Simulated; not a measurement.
**Se₂+ (doublet): geometry optimisation**

Where does this start of Se₂+ (doublet) end when it is relaxed?

Computed with an electronic-structure code, Gaussian basis. Level: UKS PBE0/def2-TZVP.

## (1) The system as given

2 atoms, charge 1, spin multiplicity 2.

Atoms are counted from 1 here; the program's logs count them from 0.

Bond lengths: Se1–Se2 2.232 Å.

Geometry (Å):

```
Se    0.0000    0.0000    0.0000
Se    0.0000    0.0000    2.2320
```

The start is set by covalent radii. Sticks and bond lists go by distance. No spin-orbit coupling is included. 

## (2) The run

Input file in.yaml:

```yaml
crystal:
  periodic: [false, false, false]
  atoms:
    - {symbol: Se, position_ang: [0.000000, 0.000000, 0.000000]}
    - {symbol: Se, position_ang: [0.000000, 0.000000, 2.232000]}
basis:
  gaussian: {orbitals: def2-TZVP}
total_charge: 1
magnetization: {spin_polarized: true, initial_magnetization: 1}
hamiltonian: {xc: pbe0}
relax: {f_tol: 0.004, max_steps: 80}
```

On the command line:

```bash
> dft run in.yaml --threads 1 --pin off --events-out ev --progress --plain --max-ram 2176MiB
```

Standard output:

```text
Functional definition: PBE0
  name "PBE0"
  cite "Adamo & Barone, J. Chem. Phys. 110, 6158 (1999) doi:10.1063/1.478522"
  cite "Perdew, Burke & Ernzerhof, Phys. Rev. Lett. 77, 3865 (1996) doi:10.1103/PhysRevLett.77.3865"
  parent pbe
  parameter a = 0.25
  parameter kappa = 0.804
  parameter beta = 0.06672455060314922
  exchange = (1 - a)*pbe_x(kappa = kappa, mu = beta*pi^2/3) + a*exact_x
  correlation = pbe_c(beta = beta)
679 factors; integrals over basis functions are off by at most 2.3e-4 eV
mean field evaluation 1: about -130673.9156 eV, gradient 1.0e1 eV
mean field evaluation 2: about -130674.1644 eV, gradient 8.8e0 eV
mean field evaluation 4: about -130674.5266 eV, gradient 1.9e-1 eV
mean field evaluation 8: about -130674.5758 eV, gradient 4.9e-3 eV
mean field evaluation 16: about -130674.5866 eV, gradient 2.9e-1 eV
mean field evaluation 32: about -130673.3762 eV, gradient 4.9e0 eV
mean field -130674.58713948 eV, -4802.2025029596 hartree, gradient 2.0e-5 eV, S^2 0.920486; 5 other end points of the search recorded, 0 dependent functions left out
the calculation of the forces begins
reference -130674.58716072 eV, -4802.2025037399 hartree; 34, 33 occupied and 62, 63 virtual orbitals, 679 factors
relax step   1: F+E_penalty+E_count = -130674.58713948 eV  Δ(F+E_penalty+E_count) = +0.000e0 eV  max|allowed force component| = 2.816e0 eV/Å  Δτ_max = 0.0000 Å  (141 SCF iters, accepted)
these checks for a lower state are left out or cut short: starts, cluster_reference, orbital_swaps, neighbouring_geometries, increment
679 factors; integrals over basis functions are off by at most 2.5e-4 eV
mean field -130674.82669830 eV, -4802.2113065838 hartree, gradient 9.8e-6 eV, S^2 0.754622; 0 other end points of the search recorded, 0 dependent functions left out
the calculation of the forces begins
reference -130674.82671946 eV, -4802.2113073612 hartree; 34, 33 occupied and 62, 63 virtual orbitals, 679 factors
relax step   2: F+E_penalty+E_count = -130674.82669830 eV  Δ(F+E_penalty+E_count) = -2.396e-1 eV  max|allowed force component| = 9.203e-1 eV/Å  Δτ_max = 0.0865 Å  (52 SCF iters, accepted)
these checks for a lower state are left out or cut short: starts, cluster_reference, orbital_swaps, neighbouring_geometries, increment
679 factors; integrals over basis functions are off by at most 2.3e-4 eV
mean field evaluation 64: about -130674.8371 eV, gradient 5.3e-6 eV
mean field -130674.83710745 eV, -4802.2116891131 hartree, gradient 5.3e-6 eV, S^2 0.754637; 0 other end points of the search recorded, 0 dependent functions left out
the calculation of the forces begins
reference -130674.83712858 eV, -4802.2116898895 hartree; 34, 33 occupied and 62, 63 virtual orbitals, 679 factors
relax step   3: F+E_penalty+E_count = -130674.83710745 eV  Δ(F+E_penalty+E_count) = -1.041e-2 eV  max|allowed force component| = 3.596e-1 eV/Å  Δτ_max = 0.0199 Å  (54 SCF iters, accepted)
these checks for a lower state are left out or cut short: starts, cluster_reference, orbital_swaps, neighbouring_geometries, increment
679 factors; integrals over basis functions are off by at most 2.3e-4 eV
mean field -130674.83921706 eV, -4802.2117666395 hartree, gradient 2.7e-5 eV, S^2 0.754632; 0 other end points of the search recorded, 0 dependent functions left out
the calculation of the forces begins
reference -130674.83923819 eV, -4802.2117674163 hartree; 34, 33 occupied and 62, 63 virtual orbitals, 679 factors
relax step   4: F+E_penalty+E_count = -130674.83921706 eV  Δ(F+E_penalty+E_count) = -2.110e-3 eV  max|allowed force component| = 5.750e-2 eV/Å  Δτ_max = 0.0069 Å  (53 SCF iters, accepted)
these checks for a lower state are left out or cut short: starts, cluster_reference, orbital_swaps, neighbouring_geometries, increment
679 factors; integrals over basis functions are off by at most 2.3e-4 eV
mean field -130674.83927011 eV, -4802.2117685891 hartree, gradient 1.0e-5 eV, S^2 0.754633; 0 other end points of the search recorded, 0 dependent functions left out
the calculation of the forces begins
reference -130674.83929124 eV, -4802.2117693659 hartree; 34, 33 occupied and 62, 63 virtual orbitals, 679 factors
relax step   5: F+E_penalty+E_count = -130674.83927011 eV  Δ(F+E_penalty+E_count) = -5.305e-5 eV  max|allowed force component| = 2.176e-4 eV/Å  Δτ_max = 0.0009 Å  (44 SCF iters, accepted)
679 factors; integrals over basis functions are off by at most 2.3e-4 eV
mean field evaluation 96: about -130674.0417 eV, gradient 3.9e0 eV
mean field -130674.83927011 eV, -4802.2117685891 hartree, gradient 1.0e-5 eV, S^2 0.754633; 2 other end points of the search recorded, 0 dependent functions left out
the calculation of the forces begins
reference -130674.83929124 eV, -4802.2117693659 hartree; 34, 33 occupied and 62, 63 virtual orbitals, 679 factors
Total energy: -130674.83929124 eV, -4802.2117693659 hartree
Atom 0 at    -0.000000    -0.000000     0.072518 Å, force    -0.000000    -0.000000    -0.000218 eV/Å
Atom 1 at     0.000000     0.000000     2.159482 Å, force     0.000000     0.000000     0.000218 eV/Å
Dipole moment:    -0.000000    -0.000000    -0.000000 e Å
```

It took 16 s on 1 thread of AMD EPYC 9R45, shared host; peak memory 0.28 GiB.

Step by step:

| step | energy from step 1 (eV) | largest force component (eV/Å) |
| --- | --- | --- |
| 1 | 0.0000 | 2.8162 |
| 2 | -0.2396 | 0.9203 |
| 3 | -0.2500 | 0.3596 |
| 4 | -0.2521 | 0.0575 |
| 5 | -0.2521 | 0.0002 |

The bond:

| bond | before (Å) | after (Å) | change (Å) |
| --- | --- | --- | --- |
| Se1–Se2 | 2.232 | 2.087 | -0.145 |

Mulliken charges at the end point, from the report:

| atom | value (e) |
| --- | --- |
| Se1 | 0.50 |
| Se2 | 0.50 |

At the end: Bond lengths: Se1–Se2 2.087 Å.

## (3) Outcome

| quantity | value |
| --- | --- |
| steps | 5 |
| energy gained | 0.252 eV |
| shift from the start (rms) | 0.073 Å |
| total energy | -130674.8393 eV |
| ⟨S²⟩ | 0.755 |

What this shows: The bonds of the start are those of the end. Se1–Se2 went from 2.232 to 2.087 Å. 
